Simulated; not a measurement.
# TiSi (010): surface energy and levels, part 3 of 3

Aim: for TiSi, cut the (010) surface, relax it and get its surface energy and levels.

DFT PBE, scalar-relativistic, plane waves, PAW. The steps go on from the part before.

**7. Relaxing the (010) slab**

The input, input.yaml:

```yaml
crystal:
  lattice:
    - [3.6296694843, 0.0, 0.0]
    - [0.0, 4.2237166431, 0.0]
    - [0.0, 0.0, 26.4415724981]
  atoms:
    - { symbol: Si, position: [0.0, 0.5507500903, 0.2836442848] }
    - { symbol: Si, position: [0.5, 0.0507500518, 0.28364425] }
    - { symbol: Ti, position: [0.0, 0.0507493157, 0.3557625709] }
    - { symbol: Ti, position: [0.5, 0.55075146, 0.3557625709] }
    - { symbol: Si, position: [0.0, 0.5507500903, 0.4278808569] }
    - { symbol: Si, position: [0.5, 0.0507500518, 0.4278808917] }
    - { symbol: Ti, position: [0.5, 0.5507495132, 0.5] }
    - { symbol: Ti, position: [0.0, 0.0507494269, 0.5] }
    - { symbol: Si, position: [0.0, 0.5507500903, 0.5721191431] }
    - { symbol: Si, position: [0.5, 0.0507500518, 0.5721191083] }
    - { symbol: Ti, position: [0.0, 0.0507493157, 0.6442374291] }
    - { symbol: Ti, position: [0.5, 0.55075146, 0.6442374291] }
    - { symbol: Si, position: [0.0, 0.5507500903, 0.7163557152] }
    - { symbol: Si, position: [0.5, 0.0507500518, 0.71635575] }
basis:
  ecutwfc: 420
kpoints:
  mp_grid: { grid: [10, 8, 1] }
hamiltonian:
  xc: pbe
scf:
  occupations: { method: gaussian, width: 0.1 }
output:
  forces: true
  eigenvalues: true
  write_density: true
  write_potential: true
  elf: true
  volumetric_format: npy
relax:
  adjacent_minimum: "off"
  f_tol: 0.02
  max_steps: 60
efield:
  axis: 3
  dipole_correction: true
  ramp_width: 0.04
```

Started as:

```
$ dft run input.yaml --threads 1 --pin off --max-ram 2560MiB --backend cpu --events-out ev --progress --plain --runs-dir out
```

The program printed:

```text
Warning: the atoms were moved onto the symmetric positions of the space group found under crystal.symmetry.tolerance 1.0e-5 (fractional; no operation is sought that the atoms, as they stand in a round, miss by more than twice it, and no atom is moved by as much as it), and the run uses the moved positions. Before a round's move an operation carried an atom to 1.17e-5 Å from where it should land, the largest such distance. Atom 3 (counting from 0) moved farthest, by 5.85e-6 Å; the longest move in fractions of the cell, of whichever atom, is 0.13 of the tolerance, in 1 round. To run the atoms as typed, lower crystal.symmetry.tolerance until the operations that they miss are no longer found, or set crystal.symmetry.detect: false (a key that needs symmetry detection or time reversal refuses this as the deck is read). The positions used, in the order of the run's atom list: position: [0.0, 0.5507500757071428, 0.2836442674]; position: [0.5, 0.05075007570714286, 0.2836442674]; position: [0.0, 0.05075007570714283, 0.3557625709]; position: [0.5, 0.5507500757071428, 0.3557625709]; position: [0.0, 0.5507500757071428, 0.4278808743]; position: [0.5, 0.05075007570714286, 0.4278808743]; position: [0.5, 0.5507500757071428, 0.5]; position: [0.0, 0.05075007570714286, 0.5]; position: [0.0, 0.5507500757071428, 0.5721191257]; position: [0.5, 0.05075007570714286, 0.5721191257]; position: [0.0, 0.05075007570714283, 0.6442374291]; position: [0.5, 0.5507500757071428, 0.6442374291]; position: [0.0, 0.5507500757071428, 0.7163557326]; position: [0.5, 0.05075007570714286, 0.7163557326];
Warning: RAYON_NUM_THREADS=1 ignored (pool sized by the plan → 1); use --threads N
Engine: dft, x86_64-unknown-linux-gnu
Pseudopotentials: kind: paw
Pseudopotential: Si, paw, valence charge 4, recommended cutoff 420 eV (normal), Si.paw
Pseudopotential: Ti, paw, valence charge 12, recommended cutoff 420 eV (normal), Ti.paw
Functional definition: PBE
  parameter kappa = 0.804
  parameter beta = 0.06672455060314922
  exchange = pbe_x(kappa = kappa, mu = beta*pi^2/3)
  correlation = pbe_c(beta = beta)
Crystal: 14 atoms, lattice volume = 405.368 Å³
Basis set: ecut = 420 eV, 7859 PW (Γ), exchange–correlation on 50×60×360 points (8 copies of the dense FFT grid, shifted against one another)
Bands: 66, of which v1, the nominal top of the filled ones, is band 52 counted from 1 (51 counted from 0)
Symmetry: 8 space group operations
k-points: 30 of 80
Non-local potential: Si, projectors of the file, l = 0: 2, l = 1: 2, l = 2: 2
Non-local potential: Ti, projectors of the file, l = 0: 3, l = 1: 2, l = 2: 3, l = 3: 1
PAW form: soft (Blöchl's): semilocal exchange-correlation on the pseudo side does not see the compensation charge
PAW one-centre angular grid: Si, 110 points (default); XC on 64 Gauss nodes
PAW one-centre angular grid: Ti, 590 points (default); XC on 64 Gauss nodes
Initial density: superposition of atomic densities (neutral atoms: chi_scale 0, normalization atom), corrected by the library's trained network
Initial wavefunctions: pseudopotential atomic-orbital guess
Functional: x = pbe(κ = 0.804, μ = 0.2195149727645171), c = pbe(β = 0.06672455060314922)
SCF iter   1: F=—  HF=-20087.474698 eV  |F-HF|=—  |Δ(HF+E_count)|=         —  Δρ=5.97e-3  dr2=1.44e0  ethr=1.77e-3  p=0.000 e·Å  D=1.03e-13 V/Å  ΔV_dip=-0.00 eV  dr2_dipole=1.34e-6  V_vac-E_F(+/−)=5.37/5.37 eV  ⟨swp⟩=7.8  Hψ=9586  notcnv=0
efield: sawtooth ramp at fractional position 0.9800 (placed from the atoms, in the widest stretch of the axis that holds none; the zero of the levels goes with the place), width 0.0400; the density the first Hamiltonian is built on has a dipole p = 0.000 e·Å; the dipole correction subtracts the counter field D = 1.03e-13 V/Å, which shifts the + side's vacuum level by -0.00 eV against the − side's; the planar-averaged density in the ramp window peaks in size at 1.5e-5 e/Å³
preconditioner: auto → LDOS  [metal: Δε(μ)=0.010 eV  Ē_g=5.145 eV  σ=0.100 eV  W_gap=0.06  n_scr=66 (ndim 8)  ℏωp=13.8 eV  f_vac=0.423  D(μ)=12.99/eV (n_scr^D=108)  β→1.0]
SCF iter   2: F=—  HF=-20087.436082 eV  |F-HF|=—  |Δ(HF+E_count)|=   3.86e-2  Δρ=1.55e-3  dr2=1.22e-2  ethr=1.39e-3  p=-0.000 e·Å  D=-3.70e-6 V/Å  ΔV_dip=0.00 eV  dr2_dipole=2.49e-6  V_vac-E_F(+/−)=5.30/5.30 eV  ⟨swp⟩=1.2  Hψ=2296  notcnv=0  defer=9
SCF iter   3: F=—  HF=-20087.436038 eV  |F-HF|=—  |Δ(HF+E_count)|=   4.38e-5  Δρ=5.96e-4  dr2=3.66e-3  ethr=1.17e-5  p=-0.000 e·Å  D=-2.30e-6 V/Å  ΔV_dip=0.00 eV  dr2_dipole=6.90e-8  V_vac-E_F(+/−)=5.27/5.27 eV  ⟨swp⟩=3.1  Hψ=3808  notcnv=0  defer=35
SCF iter   4: F=—  HF=-20087.435806 eV  |F-HF|=—  |Δ(HF+E_count)|=   2.33e-4  Δρ=1.35e-4  dr2=2.06e-4  ethr=3.52e-6  p=-0.000 e·Å  D=-6.38e-7 V/Å  ΔV_dip=0.00 eV  dr2_dipole=1.66e-8  V_vac-E_F(+/−)=5.26/5.26 eV  ⟨swp⟩=2.8  Hψ=3398  notcnv=0  defer=34
SCF iter   5: F=—  HF=-20087.435788 eV  |F-HF|=—  |Δ(HF+E_count)|=   1.75e-5  Δρ=5.11e-5  dr2=1.33e-5  ethr=1.98e-7  p=-0.000 e·Å  D=-8.94e-7 V/Å  ΔV_dip=0.00 eV  dr2_dipole=3.50e-10  V_vac-E_F(+/−)=5.25/5.25 eV  ⟨swp⟩=2.9  Hψ=3575  notcnv=0  defer=32
iter 6 did not close the SCF: its close was put off until two iterations running show no level that it waits for move by more than its bar (scf_convergence_deferred on its scf_iter line)
SCF iter   6: F=-20087.435786 eV  HF=-20087.435788 eV  |F-HF|=2.13e-6  |Δ(HF+E_count)|=   2.33e-7  Δρ=1.84e-5  dr2=3.64e-6  ethr=9.62e-9  p=-0.000 e·Å  D=-2.61e-7 V/Å  ΔV_dip=0.00 eV  dr2_dipole=2.05e-10  V_vac-E_F(+/−)=5.25/5.25 eV  ⟨swp⟩=23.3  Hψ=22570  notcnv=0
SCF iter   7: F=-20087.435787 eV  HF=-20087.435788 eV  |F-HF|=4.68e-7  |Δ(HF+E_count)|=   3.11e-8  Δρ=7.35e-6  dr2=7.79e-7  ethr=3.50e-9  p=-0.000 e·Å  D=-3.99e-8 V/Å  ΔV_dip=0.00 eV  dr2_dipole=2.76e-12  V_vac-E_F(+/−)=5.25/5.25 eV  ⟨swp⟩=10.9  Hψ=16340  notcnv=0
SCF 1 converged in 7 iterations: F = -20087.435787 eV  dr2 = 7.79e-7
relax step   1: F+E_penalty+E_count = -20087.43578749 eV  Δ(F+E_penalty+E_count) = +0.000e0 eV  max|allowed force component| = 4.596e-1 eV/Å  Δτ_max = 0.0000 Å  (7 SCF iters, dr2 threshold 1.00e-5 eV, accepted)
[... 12 lines left out ...]
relax step   2: F+E_penalty+E_count = -20087.51155406 eV  Δ(F+E_penalty+E_count) = -7.577e-2 eV  max|allowed force component| = 1.121e-1 eV/Å  Δτ_max = 0.0657 Å  (6 SCF iters, dr2 threshold 1.32e-5 eV, accepted)
[... 9 lines left out ...]
relax step   3: F+E_penalty+E_count = -20087.51578706 eV  Δ(F+E_penalty+E_count) = -4.233e-3 eV  max|allowed force component| = 7.043e-3 eV/Å  Δτ_max = 0.0105 Å  (6 SCF iters, dr2 threshold 7.86e-7 eV, accepted)
[... 7 lines left out ...]
relax step   4: F+E_penalty+E_count = -20087.51578718 eV  Δ(F+E_penalty+E_count) = -1.237e-7 eV  max|allowed force component| = 7.061e-3 eV/Å  Δτ_max = 0.0000 Å  (3 SCF iters, accepted)
WARN: The output density's exchange-correlation potential varies sharply where the density is thin. Do not read a vacuum level from v_tot or v_xc, or from such a field of the output density. On a cell that repeats whose density bears no net charge and no dipole along the vacuum's axis use v_es (v_loc + v_h of the components); under efield.dipole_correction with no amplitude use v_es + v_field, which holds any external_charges[].barrier, or the levels of the report's work_function block, which leave it out; under a non-zero efield.amplitude the vacuum is tilted and has no level; on a cell that repeats and bears such a dipole with no correction it is tilted too, and efield.dipole_correction with no amplitude gives each side of its ramp a level where efield: is served; in a cell that repeats whose density bears a net charge (total_charge, or a fill off its count) it is curved and has none; of a slab under crystal.periodic whose density bears no net charge use v_es, which has a level on each side, short of where the two are joined; of another it falls or rises all the way out and has none; of a slab beside external_charges read slab_vacuum_level instead, which it has where they leave it neutral. The grid or the basis barely resolves most such structure, and the values can differ between equally converged runs; as a rule a tighter scf.convergence.dr2_threshold does not remove it. Where the density itself ripples (under the LDA too) a higher basis.ecutwfc lessens it. The files hold the spikes' plane waves up to the density's cutoff. Files: v_tot_of_output_density and the like, and their columns of v_z.tsv (output.write_potential); v_xc_of_output_density and the like, and their columns of v_comp_z.tsv (output.write_potential_components). Measured: with its Gaussian average of σ = 0.25 Å subtracted twice, the exchange-correlation potential is over 0.1 eV at 20 of the grid points where the equally averaged density (valence and model cores) is under 1e-3 e/Å³, and 0.115 eV at the most among them, at an averaged density of 9.7e-9 e/Å³. See output.write_potential in the manual, Limitations
SCF converged after 3 iterations
Free energy (F): -20087.515787 eV
Harris-Foulkes:  -20087.515787 eV  (|F-HF|=8.64e-9)
Internal energy: -20087.454530 eV  (E = F + TS)
E sigma→0 (E₀):  -20087.485159 eV
Entropy (-TS):   -0.061257 eV (-4.376 meV/atom)
Fermi energy:    3.894626 eV
Dipole field:    D = 0.000000 V/Å  (p = 0.000000 e·Å, saw-weighted, corrected)
Work function:   Φ+ = 5.3176 eV   Φ− = 5.3176 eV
Levels:          The Fermi level and band energies are counted from a zero that moves with the ramp; work functions are not
--- Per-component energies (eV) ---
  E_band       = -1670.174740
  E_kinetic    = 1966.073178
  E_local      = -86653.814279  (includes V_loc(G=0)·N_el)
  E_nonlocal   = 253.842900
  E_hartree    = 42462.057592
  E_xc         = -1031.904827
  E_vxc        = -1113.232486  (∫ρ·V_xc dr)
  E_paw        = -10387.792674  (= ΣΔE_a)
  E_vpaw       = -1047.135919  (= ΣTr[D̂ρ^β])
  E_aug_tail   = 0.000866  (compensation charges beyond the density's cutoff)
  E_efield     = 0.000000  (sawtooth field / dipole correction)
  E_vefield    = 0.000000  (∫n·V_field dr)
  E_ewald      = 33304.082713
  E_smearing   = -0.061257  (= −TS)
  E_closure    = -0.000000  (closes the sum)
  Σ components = -20087.515787   (vs F -20087.515787, Δ=0.00e0)
--- Forces (eV/Å), atoms counted from 1 ---
  atom   1  Si     0.00000000     0.00000000    -0.00706123
  atom   2  Si     0.00000000     0.00000000    -0.00706123
  atom   3  Ti     0.00000000     0.00000000     0.00423761
  atom   4  Ti     0.00000000     0.00000000     0.00423761
  atom   5  Si     0.00000000     0.00000000     0.00392293
  atom   6  Si     0.00000000     0.00000000     0.00392293
  atom   7  Ti     0.00000000    -0.00000000    -0.00000007
  atom   8  Ti     0.00000000    -0.00000000    -0.00000007
  atom   9  Si     0.00000000     0.00000000    -0.00392171
  atom  10  Si     0.00000000     0.00000000    -0.00392171
  atom  11  Ti     0.00000000     0.00000000    -0.00423806
  atom  12  Ti     0.00000000     0.00000000    -0.00423806
  atom  13  Si     0.00000000     0.00000000     0.00706050
  atom  14  Si     0.00000000     0.00000000     0.00706050
  max |Σ_I F_I| component: 5.90e-8 eV/Å
--- Band table (eV; the first three rows and the last of 30) ---
  k-point 0: bands = ["-52.7996", "-52.7106", "-52.7106", "-52.6628", "-52.5747", "-52.5747", "-29.2638", "-29.2358", "-29.1764", "-29.1678", "-29.1677", "-29.1408", "-29.1380", "-29.0916", "-29.0718", "-29.0718", "-29.0008", "-28.9997", "-28.7949", "-28.7029", "-28.6928", "-28.6928", "-28.6110", "-28.6110", "-7.6367", "-7.0719", "-6.0925", "-5.9750", "-1.9880", "-1.6675", "-1.0302", "-0.7872", "-0.6630", "-0.3120", "-0.2326", "0.7284", "0.7290", "0.9300", "1.0284", "1.1886", "1.3674", "2.0591", "2.2658", "2.5793", "2.8245", "2.8781", "2.8872", "3.0342", "3.0368", "3.0791", "3.0980", "3.6384", "3.7853", "4.3364", "4.7058", "4.7278", "4.7392", "4.9334", "5.1574", "5.3983", "5.5217", "5.7056", "5.7727", "6.0150", "6.2164", "6.3167"]
[... 3 lines left out ...]
--- Relaxed structure (4 steps of the walk, 4 accepted, 0 SCFs on fresh bases) ---
  F+E_penalty+E_count = -20087.51578718 eV   max|allowed force component| = 7.061e-3 eV/Å
  atoms:
    - { symbol: Si, position: [-1.7623749962708432e-34, 0.550750075707143, 0.28077028108656593] }
    - { symbol: Si, position: [0.5, 0.050750075707142864, 0.28077028108656593] }
    - { symbol: Ti, position: [7.7885604673905e-34, 0.050750075707142836, 0.3568156753746145] }
    - { symbol: Ti, position: [0.5, 0.550750075707143, 0.3568156753746145] }
    - { symbol: Si, position: [8.906626325239743e-35, 0.550750075707143, 0.4277381439786773] }
    - { symbol: Si, position: [0.5, 0.050750075707142864, 0.4277381439786773] }
    - { symbol: Ti, position: [0.5, 0.550750075707143, 0.4999999970854514] }
    - { symbol: Ti, position: [-3.354197573547733e-34, 0.050750075707142864, 0.4999999970854514] }
    - { symbol: Si, position: [-1.430745292671491e-34, 0.550750075707143, 0.5722618494459568] }
    - { symbol: Si, position: [0.5, 0.050750075707142864, 0.5722618494459568] }
    - { symbol: Ti, position: [-2.8235900477887697e-34, 0.050750075707142836, 0.6431843257531725] }
    - { symbol: Ti, position: [0.5, 0.550750075707143, 0.6431843257531725] }
    - { symbol: Si, position: [8.906626325239743e-35, 0.550750075707143, 0.7192297272755618] }
    - { symbol: Si, position: [0.5, 0.050750075707142864, 0.7192297272755618] }
```

Run time: 5.6 min. Hardware: 1 thread of Intel Xeon Platinum 8259CL at 2.50GHz (Skylake/Cascade Lake), shared host; peak memory 0.96 GiB.

Relaxation path:

| step | energy from step 1 (eV/cell) | largest force component (eV/Å) |
| --- | --- | --- |
| 1 | 0.0000 | 0.4596 |
| 2 | -0.0758 | 0.1121 |
| 3 | -0.0800 | 0.0070 |
| 4 | -0.0800 | 0.0071 |

Step 1 is the start.

This gives work function 5.32 eV.

Plane-averaged electrostatic potential energy of an electron across the slab, counted from the Fermi level:

(z (Å), V (eV)): (1.47, 5.32), (2.06, 5.32), (2.35, 5.32), (2.94, 5.32), (3.53, 5.32), (3.82, 5.31), (4.41, 5.30), (4.70, 5.28), (5.29, 5.15), (5.88, 4.47), (6.17, 3.43), (6.76, -3.24), (7.34, -13.49), (7.64, -12.51), (8.23, -2.89), (8.52, -2.60), (9.11, -10.43), (9.70, -11.20), (9.99, -7.88), (10.58, -4.57), (11.16, -13.57), (11.46, -13.56), (12.05, -4.41), (12.63, -7.39), (12.93, -10.99), (13.51, -10.99), (13.81, -7.39), (14.40, -4.41), (14.98, -13.56), (15.28, -13.57), (15.86, -4.57), (16.45, -7.88), (16.75, -11.20), (17.33, -10.43), (17.92, -2.60), (18.22, -2.89), (18.80, -12.51), (19.10, -13.49), (19.68, -3.24), (20.27, 3.43), (20.57, 4.47), (21.15, 5.15), (21.74, 5.28), (22.03, 5.30), (22.62, 5.31), (22.92, 5.32), (23.50, 5.32), (24.09, 5.32), (24.39, 5.32), (24.97, 5.32)

Density in a lattice plane of the grid's cell (edges 3.63 and 26.44 Å, at 0.051 of the third edge), which holds Si and Ti.

Values in e/Å³, 12 rows by 6 columns:
```
 0.00  0.00  0.00  0.00  0.00  0.00
 0.00  0.00  0.00  0.00  0.00  0.00
 0.05  0.10  0.27  0.36  0.27  0.10
 3.28  0.79  0.23  0.24  0.23  0.79
 0.16  0.26  0.38  0.16  0.38  0.26
10.08  3.26  0.20  0.17  0.20  3.26
 0.16  0.26  0.38  0.16  0.38  0.26
 3.28  0.79  0.23  0.24  0.23  0.79
 0.05  0.10  0.27  0.36  0.27  0.10
 0.00  0.00  0.00  0.00  0.00  0.00
 0.00  0.00  0.00  0.00  0.00  0.00
 0.00  0.00  0.00  0.00  0.00  0.00
```
Columns run along the first of these edges and rows up along the second, over one cell in 6 and 12 even steps from the bottom left corner. Atoms in the plane (fractional): Si at (0.50, 0.28), Ti at (0.00, 0.36), Si at (0.50, 0.43), Ti at (1.00, 0.50), Si at (0.50, 0.57), Ti at (1.00, 0.64), Si at (0.50, 0.72).

ELF in the same plane.

Ten even steps from ' ' (0.00) to '@' (0.90):
```
            
            
            
    --++--  
  ++@@@@@@++
..++##==##++
..**..==..**
..--%%%%%%--
..==##**##==
  **..==..**
..==##**##==
..--%%%%%%--
..**..==..**
..++##==##++
  ++@@@@@@++
    --++--  
            
            
            
            
```
Columns run along the first of these edges and rows up along the second, over one cell in 6 and 20 even steps from the bottom left corner. Atoms in the plane (fractional): Si at (0.50, 0.28), Ti at (0.00, 0.36), Si at (0.50, 0.43), Ti at (1.00, 0.50), Si at (0.50, 0.57), Ti at (1.00, 0.64), Si at (0.50, 0.72).

Both are smooth fields of the valence electrons: close to the nuclei they are not physical.

Outside the cores ELF peaks at 0.94 beside Si, off the lines to its neighbours, 1.1 Å from Si.

**8. Changed: lower_state_search standard**

The input, input.yaml:

```yaml
crystal:
  lattice:
    - [3.6296694843, 0.0, 0.0]
    - [0.0, 4.2237166431, 0.0]
    - [0.0, 0.0, 26.4415724981]
  atoms:
    - { symbol: Si, position: [0.0, 0.5507500757, 0.2807702811] }
    - { symbol: Si, position: [0.5, 0.0507500757, 0.2807702811] }
    - { symbol: Ti, position: [0.0, 0.0507500757, 0.3568156754] }
    - { symbol: Ti, position: [0.5, 0.5507500757, 0.3568156754] }
    - { symbol: Si, position: [0.0, 0.5507500757, 0.427738144] }
    - { symbol: Si, position: [0.5, 0.0507500757, 0.427738144] }
    - { symbol: Ti, position: [0.5, 0.5507500757, 0.4999999971] }
    - { symbol: Ti, position: [0.0, 0.0507500757, 0.4999999971] }
    - { symbol: Si, position: [0.0, 0.5507500757, 0.5722618494] }
    - { symbol: Si, position: [0.5, 0.0507500757, 0.5722618494] }
    - { symbol: Ti, position: [0.0, 0.0507500757, 0.6431843258] }
    - { symbol: Ti, position: [0.5, 0.5507500757, 0.6431843258] }
    - { symbol: Si, position: [0.0, 0.5507500757, 0.7192297273] }
    - { symbol: Si, position: [0.5, 0.0507500757, 0.7192297273] }
basis:
  ecutwfc: 420
kpoints:
  mp_grid: { grid: [10, 8, 1] }
hamiltonian:
  xc: pbe
scf:
  occupations: { method: gaussian, width: 0.1 }
  lower_state_search: standard
output:
  forces: true
  eigenvalues: true
efield:
  axis: 3
  dipole_correction: true
  ramp_width: 0.04
```

Started as:

```
$ dft run input.yaml --threads 1 --pin off --max-ram 2560MiB --backend cpu --events-out ev --progress --plain --runs-dir out
```

The program printed, cut to the lines that bear on the results:

```text
Warning: RAYON_NUM_THREADS=1 ignored (pool sized by the plan → 1); use --threads N
[...]
[... 4 set-up lines as earlier in the session ...]
[...]
Crystal: 14 atoms, lattice volume = 405.368 Å³
[...]
  atom   1  Si     0.00000000    -0.00000000    -0.00702853
  atom   2  Si     0.00000000    -0.00000000    -0.00702853
  atom   3  Ti    -0.00000000     0.00000000     0.00412231
  atom   4  Ti     0.00000000     0.00000000     0.00412231
  atom   5  Si    -0.00000000     0.00000000     0.00392065
  atom   6  Si    -0.00000000     0.00000000     0.00392065
  atom   7  Ti     0.00000000     0.00000000    -0.00000202
  atom   8  Ti     0.00000000     0.00000000    -0.00000202
[...]
--- Band table (eV; the first three rows and the last of 30) ---
[...]
```

Wall time 62 s (1 thread of Intel Xeon Platinum 8259CL at 2.50GHz (Skylake/Cascade Lake), shared host); peak memory 0.91 GiB.

| run | ending | energy change | gap (eV) | force (eV/Å) | cycles | time |
| --- | --- | --- | --- | --- | --- | --- |
| step 7 | converged | 0 | 0.00 | 0.01 | - | 5.6 min |
| variant | converged | 0.0 meV/atom | 0.00 | 0.01 | 8 | 62 s |

The changed input (search for lower states) leaves the energy the same to the digits printed.

**9. Surface energy and levels of (010)**

|  | as cut | relaxed |
| --- | --- | --- |
| work function | 5.25 eV | 5.32 eV |
| dipole along +c (e·Å/cell) | 0.000 | 0.000 |

Spacings of the planes, from the bottom up:

| plane | atoms | spacing to the next, as cut (Å) | relaxed (Å) | change (%) | rumpling (Å) |
| --- | --- | --- | --- | --- | --- |
| 1 | Si2 | 1.907 | 2.011 | +5.4 | 0.000 |
| 2 | Ti2 | 1.907 | 1.875 | -1.7 | 0.000 |
| 3 | Si2 | 1.907 | 1.911 | +0.2 | 0.000 |
| 4 | Ti2 | 1.907 | 1.911 | +0.2 | 0.000 |
| 5 | Si2 | 1.907 | 1.875 | -1.7 | 0.000 |
| 6 | Ti2 | 1.907 | 2.011 | +5.4 | 0.000 |
| 7 | Si2 |  |  |  | 0.000 |

**10. Outcome**

What follows sums up all 3 parts.

| quantity | value |
| --- | --- |
| slab (010), cut with Si on top | not stoichiometric |
| work function, (010), cut with Si on top | 5.32 eV |

In words: On (010) the top spacing expands by 5.4 %, and relaxation gains 0.042 J/m² a face. The slab's composition (Ti3Si4) differs from the bulk's, so its surface energy depends on the chemical potentials and is not given.
